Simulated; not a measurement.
Li3Co3NiO8, space group R-3m, a conversion between chain and input file

Computed with an electronic-structure code, Python API.

The script reads `input.yaml`:
```yaml
crystal:
  lattice:
    - [2.88401, 1.665084, 4.871136]
    - [-2.88401, 1.665084, 4.871136]
    - [0.0, -3.330168, 4.871136]
  atoms:
    - { symbol: Li, position: [0.0, 0.0, 0.5] }
    - { symbol: Li, position: [0.0, 0.5, 0.0] }
    - { symbol: Li, position: [0.5, 0.0, 0.0] }
    - { symbol: Co, position: [0.0, 0.5, 0.5], spin: 3.2 }
    - { symbol: Co, position: [0.5, 0.5, 0.0], spin: -3.2 }
    - { symbol: Co, position: [0.5, 0.0, 0.5], spin: 3.2 }
    - { symbol: Ni, position: [0.0, 0.0, 0.0], spin: -2.0 }
    - { symbol: O, position: [0.768357, 0.246358, 0.768357] }
    - { symbol: O, position: [0.768357, 0.768357, 0.246358] }
    - { symbol: O, position: [0.246358, 0.768357, 0.768357] }
    - { symbol: O, position: [0.256423, 0.256423, 0.256423] }
    - { symbol: O, position: [0.743577, 0.743577, 0.743577] }
    - { symbol: O, position: [0.753642, 0.231643, 0.231643] }
    - { symbol: O, position: [0.231643, 0.231643, 0.753642] }
    - { symbol: O, position: [0.231643, 0.753642, 0.231643] }
magnetization:
  spin_polarized: true
kpoints:
  mp_grid: { grid: [5, 5, 5] }
hamiltonian:
  xc: pbesol
scf:
  occupations: { method: cold, width: 0.15 }
output:
  forces: true
md:
  timestep: 1.0
  n_steps: 500
  ensemble: nvt_langevin
  temperature: 300.0
```

The script, `li3co3nio8_convert.py`:
```python
"""Turn an input file for Li3Co3NiO8 into a chain of calls."""

import logging
import sys

import dft as az

logging.basicConfig(stream=sys.stdout, format="[%(levelname)s] %(message)s")
log = logging.getLogger("run")
log.setLevel(logging.INFO)

model = az.Calculation.from_yaml("input.yaml")
print(model.to_python())
```

Running `python li3co3nio8_convert.py` prints:
```text
(
    az.Lattice.of(((2.88401, 1.665084, 4.871136), (-2.88401, 1.665084, 4.871136), (0.0, -3.330168, 4.871136)))
    .atom("Li", (0.0, 0.0, 0.5))
    .atom("Li", (0.0, 0.5, 0.0))
    .atom("Li", (0.5, 0.0, 0.0))
    .atom("Co", (0.0, 0.5, 0.5), moment=3.2)
    .atom("Co", (0.5, 0.5, 0.0), moment=-3.2)
    .atom("Co", (0.5, 0.0, 0.5), moment=3.2)
    .atom("Ni", (0.0, 0.0, 0.0), moment=-2.0)
    .atom("O", (0.768357, 0.246358, 0.768357))
    .atom("O", (0.768357, 0.768357, 0.246358))
    .atom("O", (0.246358, 0.768357, 0.768357))
    .atom("O", (0.256423, 0.256423, 0.256423))
    .atom("O", (0.743577, 0.743577, 0.743577))
    .atom("O", (0.753642, 0.231643, 0.231643))
    .atom("O", (0.231643, 0.231643, 0.753642))
    .atom("O", (0.231643, 0.753642, 0.231643))
    .calculation()
    .kpoints(5, 5, 5)
    .functional("pbesol")
    .spin("collinear")
    .occupations(method="cold", width=0.15)
    .md(timestep=1.0, steps=500, ensemble="nvt_langevin", temperature=300.0)
    .forces()
)
```

The input is only written out: it wasn't run, and its settings aren't tested. The structure comes from a database and needn't be a stable phase.

Cost: the run behind this (15 atoms in its input) took 0.4 s of wall time on one thread of Arm Neoverse V1. The host was shared, so the time is rough. The program was a development build.
